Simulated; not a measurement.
**AlN: an energy map of one atom**

The task, for AlN: map the energy of atom 1 (Al) over a plane.

Method: DFT r2SCAN, scalar-relativistic, plane waves, PAW.

1 further run of the same task is left out (set aside as unsound or not needed). Runs told in other sessions of the task aren't counted.

## (1) The starting structure

The structure is cubic, space group F-43m (No. 216). Conventional cell: a = 4.370 Å, b = 4.370 Å, c = 4.370 Å, α = 90.00°, β = 90.00°, γ = 90.00°. Al (site symmetry -43m) is surrounded by 4 N at 1.89 Å. N (site symmetry -43m) is surrounded by 4 Al at 1.89 Å.

Structure file:

```
CELL_PARAMETERS angstrom
0.00000 2.18490 2.18490
2.18490 0.00000 2.18490
2.18490 2.18490 0.00000
ATOMIC_POSITIONS crystal
Al 0.00000 0.00000 0.00000
N 0.75000 0.75000 0.75000
```

It goes back to an entry of the Materials Project, which need not be the stable form.

This cell was relaxed beforehand with the same method: volume 10.43 Å³/atom, gap on the mesh 3.94 eV.

## (2) The reference cell

The reference gives a free energy of -928.4372 eV, pressure 0.00 GPa, largest force 0.000 eV/Å and gap on the mesh 3.94 eV. It was computed beforehand with the settings of the runs below.

## (3) The scan: an energy map of one atom

Atom 1 (Al) is moved by p along (1.000, 0.000, 0.000) and q along (0.000, 0.000, 1.000) (Å), all else fixed; its images in the other cells move with it. Points alike by symmetry are run once.

## (4) Point p = -0.200, q = -0.200

input.yaml

```yaml
crystal:
  lattice:
    - [0.0, 2.1849006262, 2.1849006262]
    - [2.1849006262, 0.0, 2.1849006262]
    - [2.1849006262, 2.1849006262, 0.0]
  atoms:
    - { symbol: Al, position: [0.0, -0.0915373439, 0.0] }
    - { symbol: "N", position: [0.75, 0.75, 0.75] }
basis:
  ecutwfc: 500
kpoints:
  mp_grid: { grid: [10, 10, 10] }
hamiltonian:
  xc: r2scan
scf:
  occupations: { method: gaussian, width: 0.05 }
output:
  forces: true
  stress: true
  eigenvalues: true
```

Run with:

```sh
$ dft run input.yaml --threads 2 --pin off --max-ram 5120MiB --backend cpu --events-out ev --progress --plain --runs-dir out
```

Log:

```text
Warning: RAYON_NUM_THREADS=2 ignored (pool sized by the plan → 2); use --threads N
Engine: dft, x86_64-unknown-linux-gnu
Pseudopotentials: kind: paw
Pseudopotential: Al, paw, valence charge 3, recommended cutoff 500 eV (meta_gga), Al.paw
Pseudopotential: N, paw, valence charge 5, recommended cutoff 500 eV (meta_gga), N.paw
Functional definition: r2SCAN
  parameter k0 = 0.174
  parameter k1 = 0.065
  parameter a1 = 4.9479
  exchange = r2scan_x(k0 = k0, k1 = k1, a1 = a1)
  correlation = r2scan_c
Crystal: 2 atoms, lattice volume = 20.861 Å³
Basis set: ecut = 500 eV, 531 PW (Γ), exchange–correlation on 96×96×96 points (64 copies of the dense FFT grid, shifted against one another)
Bands: 8, of which v1, the nominal top of the filled ones, is band 4 counted from 1 (3 counted from 0)
Symmetry: 2 space group operations
Space group: Cm (ITA 8), of the structure as read, at distance tolerance 2.8e-5 Å
k-points: 282 of 1000 (time reversal used)
Non-local potential: Al, projectors of the file, l = 0: 2, l = 1: 2, l = 2: 1
Non-local potential: N, projectors of the file, l = 0: 2, l = 1: 2, l = 2: 1
PAW form: soft (Blöchl's): semilocal exchange-correlation on the pseudo side does not see the compensation charge
PAW frozen core: Al, regenerated for the run's functional (the file was generated under x = pbe(κ = 0.804, μ = 0.2195149727645171), c = pbe(β = 0.06672455060314922))
PAW frozen core: N, regenerated for the run's functional (the file was generated under x = pbe(κ = 0.804, μ = 0.2195149727645171), c = pbe(β = 0.06672455060314922))
PAW one-centre angular grid: Al, 302 points (default); XC on 160 Gauss nodes
PAW one-centre angular grid: N, 302 points (default); XC on 160 Gauss nodes
Initial density: superposition of atomic densities (neutral atoms: chi_scale 0, normalization atom), corrected by the library's trained network
Initial wavefunctions: pseudopotential atomic-orbital guess
Functional: x = r2scan, c = r2scan; τ floored in thin density (d = 2e-4 eV/Å³)
SCF iter   1: F=—  HF=-927.734288 eV  |F-HF|=—  |Δ(HF+E_count)|=         —  Δρ=7.26e-3  dr2=1.20e-2  dr2_τ=1.74e-1  ethr=1.77e-3  ⟨swp⟩=5.1  Hψ=17203  notcnv=0
preconditioner: auto → none  [insulator: Δε(μ)=3.254 eV  Ē_g=16.437 eV  σ=0.050 eV  W_gap=1.00  n_scr=0 (ndim 8)  ℏωp=23.0 eV  f_vac=0.000  D(μ)=0.00/eV (n_scr^D=0)  ε∞_Penn≈3.0]
SCF iter   2: F=—  HF=-927.800688 eV  |F-HF|=—  |Δ(HF+E_count)|=   6.64e-2  Δρ=4.68e-3  dr2=1.93e-3  dr2_τ=2.41e-4  ethr=1.51e-4  ⟨swp⟩=2.1  Hψ=6794  notcnv=0
SCF iter   3: F=—  HF=-927.800649 eV  |F-HF|=—  |Δ(HF+E_count)|=   3.88e-5  Δρ=1.36e-3  dr2=2.21e-4  dr2_τ=3.28e-5  ethr=2.41e-5  ⟨swp⟩=1.0  Hψ=2260  notcnv=0
SCF iter   4: F=—  HF=-927.800632 eV  |F-HF|=—  |Δ(HF+E_count)|=   1.71e-5  Δρ=2.16e-4  dr2=1.07e-5  dr2_τ=6.11e-7  ethr=2.77e-6  ⟨swp⟩=2.0  Hψ=3376  notcnv=0
SCF iter   5: F=—  HF=-927.800630 eV  |F-HF|=—  |Δ(HF+E_count)|=   2.21e-6  Δρ=4.75e-5  dr2=5.28e-7  dr2_τ=3.96e-8  ethr=1.34e-7  ⟨swp⟩=2.7  Hψ=3288  notcnv=0
SCF iter   6: F=-927.800630 eV  HF=-927.800630 eV  |F-HF|=1.49e-8  |Δ(HF+E_count)|=   4.71e-8  Δρ=1.36e-5  dr2=4.40e-8  dr2_τ=7.28e-10  ethr=1.25e-9  ⟨swp⟩=5.0  Hψ=11387  notcnv=0
SCF 1 converged in 6 iterations: F = -927.800630 eV  dr2 = 4.40e-8
SCF converged after 6 iterations
Free energy (F): -927.800630 eV
Harris-Foulkes:  -927.800630 eV  (|F-HF|=1.49e-8)
Internal energy: -927.800630 eV  (E = F + TS)
E sigma→0 (E₀):  -927.800630 eV
Fermi energy:    8.958356 eV
--- Per-component energies (eV) ---
  E_band       = 11.277920
  E_kinetic    = 161.460020
  E_local      = -226.988200  (includes V_loc(G=0)·N_el)
  E_nonlocal   = 55.038833
  E_hartree    = 79.263428
  E_xc         = -98.965754
  E_vxc        = -119.310111  (∫ρ·V_xc dr)
  E_paw        = -602.793484  (= ΣΔE_a)
  E_vpaw       = -23.866516  (= ΣTr[D̂ρ^β])
  E_aug_tail   = 0.000017  (compensation charges beyond the density's cutoff)
  E_vtau       = 6.420287  (kinetic-family band-sum trace: ∫τ·v_τ [+ j·A + Jᵃ·Aᵃ] dr)
  E_ewald      = -294.725816
  E_core_change = -0.089673  (= ΣΔE_core)
  E_smearing   = -0.000000  (= −TS)
  E_closure    = 0.000000  (closes the sum)
  Σ components = -927.800630   (vs F -927.800630, Δ=0.00e0)
--- Forces (eV/Å), atoms counted from 1 ---
  atom   1  Al     3.37643856     2.59992963     3.37643856
  atom   2  N     -3.37647939    -2.59996349    -3.37647939
  max |Σ_I F_I| component: 4.08e-5 eV/Å
--- Stress (GPa, compression-positive) ---
        7.227391      16.586532      11.228118
       16.587173      17.022829      16.587173
       11.228118      16.586532       7.227391
  P = ⅓ Tr σ = 10.4925 GPa (104.925 kbar)
--- Band table (eV; the first three rows and the last of 282) ---
  k-point 0: bands = ["-9.0738", "5.9172", "6.6654", "7.3503", "11.3562", "20.1442", "20.1841", "20.3923"]
  k-point 1: bands = ["-8.9287", "5.5702", "6.2429", "7.2336", "12.0076", "19.3814", "20.2844", "20.9081"]
  k-point 2: bands = ["-8.5175", "4.1579", "5.9835", "7.0593", "13.1654", "18.5276", "20.0102", "20.7676"]
  k-point 281: bands = ["-7.0515", "0.5471", "6.2430", "6.7439", "14.4884", "17.0013", "18.6651", "18.9799"]
```

Wall time 5.4 s (2 threads of Intel Xeon Platinum 8259CL at 2.50GHz (Skylake/Cascade Lake), shared host); peak memory 0.47 GiB.

## (5) Point p = -0.200, q = 0.000

Changes to input.yaml since step 4:

```diff
@@ -6,3 +6,3 @@
   atoms:
-    - { symbol: Al, position: [0.0, -0.0915373439, 0.0] }
+    - { symbol: Al, position: [0.0457686719, -0.0457686719, -0.0457686719] }
     - { symbol: "N", position: [0.75, 0.75, 0.75] }
```

Run with:

```sh
$ dft run input.yaml --threads 2 --pin off --max-ram 5120MiB --backend cpu --events-out ev --progress --plain --runs-dir out
```

Log:

```text
Warning: RAYON_NUM_THREADS=2 ignored (pool sized by the plan → 2); use --threads N
[... 10 set-up lines as earlier in the session ...]
Crystal: 2 atoms, lattice volume = 20.861 Å³
Basis set: ecut = 500 eV, 531 PW (Γ), exchange–correlation on 96×96×96 points (64 copies of the dense FFT grid, shifted against one another)
Bands: 8, of which v1, the nominal top of the filled ones, is band 4 counted from 1 (3 counted from 0)
Symmetry: 4 space group operations
Space group: Imm2 (ITA 44), of the structure as read, at distance tolerance 2.8e-5 Å
k-points: 171 of 1000 (time reversal used)
[... 10 set-up lines as earlier in the session ...]
SCF iter   1: F=—  HF=-928.076128 eV  |F-HF|=—  |Δ(HF+E_count)|=         —  Δρ=7.10e-3  dr2=1.14e-2  dr2_τ=1.64e-1  ethr=1.77e-3  ⟨swp⟩=5.0  Hψ=10356  notcnv=0
preconditioner: auto → none  [insulator: Δε(μ)=3.457 eV  Ē_g=16.496 eV  σ=0.050 eV  W_gap=1.00  n_scr=0 (ndim 8)  ℏωp=23.0 eV  f_vac=0.000  D(μ)=0.00/eV (n_scr^D=0)  ε∞_Penn≈2.9]
SCF iter   2: F=—  HF=-928.144668 eV  |F-HF|=—  |Δ(HF+E_count)|=   6.85e-2  Δρ=4.63e-3  dr2=1.92e-3  dr2_τ=2.20e-4  ethr=1.43e-4  ⟨swp⟩=2.1  Hψ=4124  notcnv=0
SCF iter   3: F=—  HF=-928.144560 eV  |F-HF|=—  |Δ(HF+E_count)|=   1.08e-4  Δρ=1.17e-3  dr2=1.79e-4  dr2_τ=3.70e-5  ethr=2.40e-5  ⟨swp⟩=1.1  Hψ=1380  notcnv=0
SCF iter   4: F=—  HF=-928.144539 eV  |F-HF|=—  |Δ(HF+E_count)|=   2.08e-5  Δρ=2.20e-4  dr2=1.10e-5  dr2_τ=6.23e-7  ethr=2.24e-6  ⟨swp⟩=2.1  Hψ=2057  notcnv=0
SCF iter   5: F=—  HF=-928.144536 eV  |F-HF|=—  |Δ(HF+E_count)|=   2.75e-6  Δρ=4.65e-5  dr2=5.08e-7  dr2_τ=4.17e-8  ethr=1.38e-7  ⟨swp⟩=2.6  Hψ=1986  notcnv=0
SCF iter   6: F=-928.144536 eV  HF=-928.144536 eV  |F-HF|=1.90e-8  |Δ(HF+E_count)|=   4.65e-8  Δρ=1.46e-5  dr2=5.16e-8  dr2_τ=8.88e-10  ethr=1.25e-9  ⟨swp⟩=5.0  Hψ=6900  notcnv=0
SCF 1 converged in 6 iterations: F = -928.144536 eV  dr2 = 5.16e-8
SCF converged after 6 iterations
Free energy (F): -928.144536 eV
Harris-Foulkes:  -928.144536 eV  (|F-HF|=1.90e-8)
Internal energy: -928.144536 eV  (E = F + TS)
E sigma→0 (E₀):  -928.144536 eV
Fermi energy:    8.885712 eV
--- Per-component energies (eV) ---
  E_band       = 11.334695
  E_kinetic    = 160.944267
  E_local      = -225.232921  (includes V_loc(G=0)·N_el)
  E_nonlocal   = 54.655871
  E_hartree    = 78.730105
  E_xc         = -98.895523
  E_vxc        = -119.210307  (∫ρ·V_xc dr)
  E_paw        = -602.622270  (= ΣΔE_a)
  E_vpaw       = -23.685488  (= ΣTr[D̂ρ^β])
  E_aug_tail   = 0.000017  (compensation charges beyond the density's cutoff)
  E_vtau       = 6.406581  (kinetic-family band-sum trace: ∫τ·v_τ [+ j·A + Jᵃ·Aᵃ] dr)
  E_ewald      = -295.634410
  E_core_change = -0.089673  (= ΣΔE_core)
  E_smearing   = -0.000000  (= −TS)
  E_closure    = -0.000000  (closes the sum)
  Σ components = -928.144536   (vs F -928.144536, Δ=0.00e0)
--- Forces (eV/Å), atoms counted from 1 ---
  atom   1  Al     2.86711749     0.00000000    -0.00000000
  atom   2  N     -2.86716625    -0.00000000     0.00000000
  max |Σ_I F_I| component: 4.88e-5 eV/Å
--- Stress (GPa, compression-positive) ---
       -0.257328       0.000000      -0.000000
        0.000000       7.528422      13.994844
       -0.000000      13.994844       7.528422
  P = ⅓ Tr σ = 4.9332 GPa (49.332 kbar)
--- Band table (eV; the first three rows and the last of 171) ---
  k-point 0: bands = ["-9.0614", "6.1103", "6.7192", "7.1747", "11.4392", "20.1440", "20.2559", "20.2697"]
  k-point 1: bands = ["-8.9170", "6.0628", "6.0854", "6.8934", "12.1628", "19.6033", "20.3971", "20.4580"]
  k-point 2: bands = ["-8.5084", "4.4448", "5.9439", "6.7165", "13.3949", "18.8401", "20.0658", "20.3243"]
  k-point 170: bands = ["-6.4672", "2.3041", "3.6172", "4.5125", "13.5671", "18.2841", "19.0199", "20.5621"]
```

Wall time 3.6 s (2 threads of Intel Xeon Platinum 8259CL at 2.50GHz (Skylake/Cascade Lake), shared host); peak memory 0.43 GiB.

## (6) Point p = -0.200, q = -0.100

Changes to input.yaml since step 5:

```diff
@@ -6,3 +6,3 @@
   atoms:
-    - { symbol: Al, position: [0.0457686719, -0.0457686719, -0.0457686719] }
+    - { symbol: Al, position: [0.022884336, -0.0686530079, -0.022884336] }
     - { symbol: "N", position: [0.75, 0.75, 0.75] }
```

Run with:

```sh
$ dft run input.yaml --threads 2 --pin off --max-ram 5120MiB --backend cpu --events-out ev --progress --plain --runs-dir out
```

Log:

```text
[... 34 lines left out ...]
SCF 1 converged in 6 iterations: F = -928.057396 eV  dr2 = 5.12e-8
SCF converged after 6 iterations
Free energy (F): -928.057396 eV
Harris-Foulkes:  -928.057396 eV  (|F-HF|=1.80e-8)
Internal energy: -928.057396 eV  (E = F + TS)
E sigma→0 (E₀):  -928.057396 eV
Fermi energy:    8.910707 eV
--- Per-component energies (eV) ---
  E_band       = 11.319543
  E_kinetic    = 161.075690
  E_local      = -225.679865  (includes V_loc(G=0)·N_el)
  E_nonlocal   = 54.752915
  E_hartree    = 78.865703
  E_xc         = -98.913354
  E_vxc        = -119.235638  (∫ρ·V_xc dr)
  E_paw        = -602.665775  (= ΣΔE_a)
  E_vpaw       = -23.731521  (= ΣTr[D̂ρ^β])
  E_aug_tail   = 0.000017  (compensation charges beyond the density's cutoff)
  E_vtau       = 6.410059  (kinetic-family band-sum trace: ∫τ·v_τ [+ j·A + Jᵃ·Aᵃ] dr)
  E_ewald      = -295.403055
  E_core_change = -0.089673  (= ΣΔE_core)
  E_smearing   = -0.000000  (= −TS)
  E_closure    = 0.000000  (closes the sum)
  Σ components = -928.057396   (vs F -928.057396, Δ=0.00e0)
--- Forces (eV/Å), atoms counted from 1 ---
  atom   1  Al     2.99476037     1.26947885     1.73506053
  atom   2  N     -2.99481261    -1.26949871    -1.73508255
  max |Σ_I F_I| component: 5.22e-5 eV/Å
--- Stress (GPa, compression-positive) ---
        1.627850       7.932210       5.704769
        7.931495       9.919120      14.675382
        5.703747      14.674591       7.478190
  P = ⅓ Tr σ = 6.3417 GPa (63.417 kbar)
--- Band table (eV; the first three rows and the last of 504) ---
  k-point 0: bands = ["-9.0647", "6.0587", "6.6940", "7.2322", "11.4184", "20.1497", "20.2058", "20.3270"]
  k-point 1: bands = ["-8.9198", "5.8257", "6.1621", "7.0713", "12.1061", "19.5059", "20.3417", "20.6633"]
  k-point 2: bands = ["-8.5097", "4.3138", "5.9530", "6.8971", "13.3016", "18.7169", "20.0654", "20.5095"]
  k-point 503: bands = ["-7.0428", "0.5923", "6.2103", "6.6608", "14.5931", "17.1393", "18.5804", "18.9824"]
```

It took 8.4 s on 2 threads of Intel Xeon Platinum 8259CL at 2.50GHz (Skylake/Cascade Lake), shared host; peak memory 0.54 GiB.

## (7) p = -0.100, q = 0.000

Changes to input.yaml since step 6:

```diff
@@ -6,3 +6,3 @@
   atoms:
-    - { symbol: Al, position: [0.022884336, -0.0686530079, -0.022884336] }
+    - { symbol: Al, position: [0.022884336, -0.022884336, -0.022884336] }
     - { symbol: "N", position: [0.75, 0.75, 0.75] }
```

Run with:

```sh
$ dft run input.yaml --threads 2 --pin off --max-ram 5120MiB --backend cpu --events-out ev --progress --plain --runs-dir out
```

Log:

```text
Warning: RAYON_NUM_THREADS=2 ignored (pool sized by the plan → 2); use --threads N
[... 10 set-up lines as earlier in the session ...]
Crystal: 2 atoms, lattice volume = 20.861 Å³
Basis set: ecut = 500 eV, 531 PW (Γ), exchange–correlation on 96×96×96 points (64 copies of the dense FFT grid, shifted against one another)
Bands: 8, of which v1, the nominal top of the filled ones, is band 4 counted from 1 (3 counted from 0)
[... 2 set-up lines as earlier in the session ...]
k-points: 171 of 1000 (time reversal used)
[... 10 set-up lines as earlier in the session ...]
SCF iter   1: F=—  HF=-928.293058 eV  |F-HF|=—  |Δ(HF+E_count)|=         —  Δρ=6.98e-3  dr2=1.10e-2  dr2_τ=1.58e-1  ethr=1.77e-3  ⟨swp⟩=4.8  Hψ=10195  notcnv=0
preconditioner: auto → none  [insulator: Δε(μ)=3.703 eV  Ē_g=16.544 eV  σ=0.050 eV  W_gap=1.00  n_scr=0 (ndim 8)  ℏωp=23.0 eV  f_vac=0.000  D(μ)=0.00/eV (n_scr^D=0)  ε∞_Penn≈2.9]
SCF iter   2: F=—  HF=-928.363121 eV  |F-HF|=—  |Δ(HF+E_count)|=   7.01e-2  Δρ=4.60e-3  dr2=1.93e-3  dr2_τ=2.07e-4  ethr=1.37e-4  ⟨swp⟩=2.1  Hψ=4127  notcnv=0
SCF iter   3: F=—  HF=-928.362948 eV  |F-HF|=—  |Δ(HF+E_count)|=   1.73e-4  Δρ=1.08e-3  dr2=1.59e-4  dr2_τ=3.65e-5  ethr=2.41e-5  ⟨swp⟩=1.1  Hψ=1381  notcnv=0
SCF iter   4: F=—  HF=-928.362926 eV  |F-HF|=—  |Δ(HF+E_count)|=   2.28e-5  Δρ=2.15e-4  dr2=1.06e-5  dr2_τ=5.89e-7  ethr=1.99e-6  ⟨swp⟩=2.1  Hψ=2064  notcnv=0
SCF iter   5: F=—  HF=-928.362924 eV  |F-HF|=—  |Δ(HF+E_count)|=   1.87e-6  Δρ=4.69e-5  dr2=5.27e-7  dr2_τ=4.29e-8  ethr=1.32e-7  ⟨swp⟩=2.6  Hψ=1996  notcnv=0
SCF iter   6: F=-928.362924 eV  HF=-928.362924 eV  |F-HF|=2.68e-8  |Δ(HF+E_count)|=   2.71e-8  Δρ=1.61e-5  dr2=6.33e-8  dr2_τ=1.11e-9  ethr=1.25e-9  ⟨swp⟩=5.0  Hψ=6865  notcnv=0
SCF 1 converged in 6 iterations: F = -928.362924 eV  dr2 = 6.33e-8
SCF converged after 6 iterations
Free energy (F): -928.362924 eV
Harris-Foulkes:  -928.362924 eV  (|F-HF|=2.68e-8)
Internal energy: -928.362924 eV  (E = F + TS)
E sigma→0 (E₀):  -928.362924 eV
Fermi energy:    8.786410 eV
--- Per-component energies (eV) ---
  E_band       = 11.384777
  E_kinetic    = 160.583109
  E_local      = -223.989487  (includes V_loc(G=0)·N_el)
  E_nonlocal   = 54.398927
  E_hartree    = 78.349177
  E_xc         = -98.843702
  E_vxc        = -119.135754  (∫ρ·V_xc dr)
  E_paw        = -602.506384  (= ΣΔE_a)
  E_vpaw       = -23.562656  (= ΣTr[D̂ρ^β])
  E_aug_tail   = 0.000016  (compensation charges beyond the density's cutoff)
  E_vtau       = 6.396192  (kinetic-family band-sum trace: ∫τ·v_τ [+ j·A + Jᵃ·Aᵃ] dr)
  E_ewald      = -296.264907
  E_core_change = -0.089673  (= ΣΔE_core)
  E_smearing   = -0.000000  (= −TS)
  E_closure    = 0.000000  (closes the sum)
  Σ components = -928.362924   (vs F -928.362924, Δ=0.00e0)
--- Forces (eV/Å), atoms counted from 1 ---
  atom   1  Al     1.47813612     0.00000000    -0.00000000
  atom   2  N     -1.47816870    -0.00000000     0.00000000
  max |Σ_I F_I| component: 3.26e-5 eV/Å
--- Stress (GPa, compression-positive) ---
       -0.049768       0.000000      -0.000000
        0.000000       1.896674       6.699881
       -0.000000       6.699881       1.896674
  P = ⅓ Tr σ = 1.2479 GPa (12.479 kbar)
--- Band table (eV; the first three rows and the last of 171) ---
  k-point 0: bands = ["-9.0501", "6.4054", "6.6974", "6.9504", "11.5090", "20.1769", "20.2256", "20.2415"]
  k-point 1: bands = ["-8.9048", "6.0096", "6.3559", "6.7507", "12.2033", "19.7488", "20.3605", "20.3809"]
  k-point 2: bands = ["-8.4931", "4.3654", "6.2320", "6.6034", "13.4071", "18.9816", "20.1072", "20.2886"]
  k-point 170: bands = ["-6.4479", "2.4096", "3.4781", "4.5140", "13.5684", "18.3422", "19.3910", "20.5964"]
```

Wall time 3.3 s (2 threads of Intel Xeon Platinum 8259CL at 2.50GHz (Skylake/Cascade Lake), shared host); peak memory 0.44 GiB.

## (8) At p = -0.100, q = -0.100

Changes to input.yaml since step 7:

```diff
@@ -6,3 +6,3 @@
   atoms:
-    - { symbol: Al, position: [0.022884336, -0.022884336, -0.022884336] }
+    - { symbol: Al, position: [0.0, -0.0457686719, 0.0] }
     - { symbol: "N", position: [0.75, 0.75, 0.75] }
```

Run with:

```sh
$ dft run input.yaml --threads 2 --pin off --max-ram 5120MiB --backend cpu --events-out ev --progress --plain --runs-dir out
```

Log:

```text
[... 34 lines left out ...]
SCF 1 converged in 6 iterations: F = -928.285412 eV  dr2 = 6.01e-8
SCF converged after 6 iterations
Free energy (F): -928.285412 eV
Harris-Foulkes:  -928.285412 eV  (|F-HF|=2.44e-8)
Internal energy: -928.285412 eV  (E = F + TS)
E sigma→0 (E₀):  -928.285412 eV
Fermi energy:    8.834978 eV
--- Per-component energies (eV) ---
  E_band       = 11.367498
  E_kinetic    = 160.708432
  E_local      = -224.419687  (includes V_loc(G=0)·N_el)
  E_nonlocal   = 54.488744
  E_hartree    = 78.480378
  E_xc         = -98.861324
  E_vxc        = -119.161005  (∫ρ·V_xc dr)
  E_paw        = -602.546916  (= ΣΔE_a)
  E_vpaw       = -23.605643  (= ΣTr[D̂ρ^β])
  E_aug_tail   = 0.000017  (compensation charges beyond the density's cutoff)
  E_vtau       = 6.399705  (kinetic-family band-sum trace: ∫τ·v_τ [+ j·A + Jᵃ·Aᵃ] dr)
  E_ewald      = -296.045383
  E_core_change = -0.089673  (= ΣΔE_core)
  E_smearing   = -0.000000  (= −TS)
  E_closure    = -0.000000  (closes the sum)
  Σ components = -928.285412   (vs F -928.285412, Δ=0.00e0)
--- Forces (eV/Å), atoms counted from 1 ---
  atom   1  Al     1.54268446     0.62071802     1.54268446
  atom   2  N     -1.54271242    -0.62071397    -1.54271242
  max |Σ_I F_I| component: 2.80e-5 eV/Å
--- Stress (GPa, compression-positive) ---
        1.848604       7.024539       2.901575
        7.023987       3.919567       7.023987
        2.901575       7.024539       1.848604
  P = ⅓ Tr σ = 2.5389 GPa (25.389 kbar)
--- Band table (eV; the first three rows and the last of 282) ---
  k-point 0: bands = ["-9.0539", "6.2942", "6.6847", "7.0557", "11.4863", "20.1805", "20.1931", "20.2799"]
  k-point 1: bands = ["-8.9081", "5.8042", "6.3722", "6.9566", "12.1462", "19.6565", "20.3148", "20.5670"]
  k-point 2: bands = ["-8.4949", "4.2362", "6.2177", "6.8045", "13.3148", "18.8758", "20.0904", "20.4824"]
  k-point 281: bands = ["-7.0351", "0.6537", "6.2207", "6.5130", "14.7166", "17.2997", "18.6255", "18.8185"]
```

It took 5.5 s on 2 threads of Intel Xeon Platinum 8259CL at 2.50GHz (Skylake/Cascade Lake), shared host; peak memory 0.47 GiB.

## (9) Results of the scan

Energy above the undisturbed cell in eV/cell; points alike by symmetry are filled in, and a dash was not computed:

| p \ q | -0.200 | -0.100 | 0.000 | 0.100 | 0.200 |
| --- | --- | --- | --- | --- | --- |
| -0.200 | 0.637 | 0.380 | 0.293 | 0.380 | 0.637 |
| -0.100 | 0.380 | 0.152 | 0.074 | 0.152 | 0.380 |
| 0.000 | 0.293 | 0.074 | 0.000 | 0.074 | 0.293 |
| 0.100 | 0.380 | 0.152 | 0.074 | 0.152 | 0.380 |
| 0.200 | 0.637 | 0.380 | 0.293 | 0.380 | 0.637 |

Pressure in GPa:

```
 p \ q  -0.200  -0.100  0.000  0.100  0.200
-0.200    10.5     6.3    4.9    6.3   10.5
-0.100     6.3     2.5    1.2    2.5    6.3
 0.000     4.9     1.2    0.0    1.2    4.9
 0.100     6.3     2.5    1.2    2.5    6.3
 0.200    10.5     6.3    4.9    6.3   10.5
```

Gap on the mesh in eV:

| p \ q | -0.200 | -0.100 | 0.000 | 0.100 | 0.200 |
| --- | --- | --- | --- | --- | --- |
| -0.200 | 3.22 | 3.36 | 3.42 | 3.36 | 3.22 |
| -0.100 | 3.36 | 3.56 | 3.67 | 3.56 | 3.36 |
| 0.000 | 3.42 | 3.67 | 3.94 | 3.67 | 3.42 |
| 0.100 | 3.36 | 3.56 | 3.67 | 3.56 | 3.36 |
| 0.200 | 3.22 | 3.36 | 3.42 | 3.36 | 3.22 |

## (10) Outcome

| quantity | value |
| --- | --- |
| highest point | 0.637 eV/cell at (p, q) = (-0.200, -0.200) |
| lowest point away from the origin | 0.074 eV/cell at (-0.100, 0.000) |

In words: The undisturbed cell is the lowest computed point. Read as harmonic, the points at ±0.100 Å give force constants of 14.86 eV/Å² along p and 14.86 eV/Å² along q, so the site is nearly isotropic in this plane. The gap on the mesh runs from 3.22 to 3.94 eV over the map.

The gaps are Kohn-Sham values of a semilocal functional, not quasiparticle or optical gaps. Such gaps usually fall short of the measured ones.
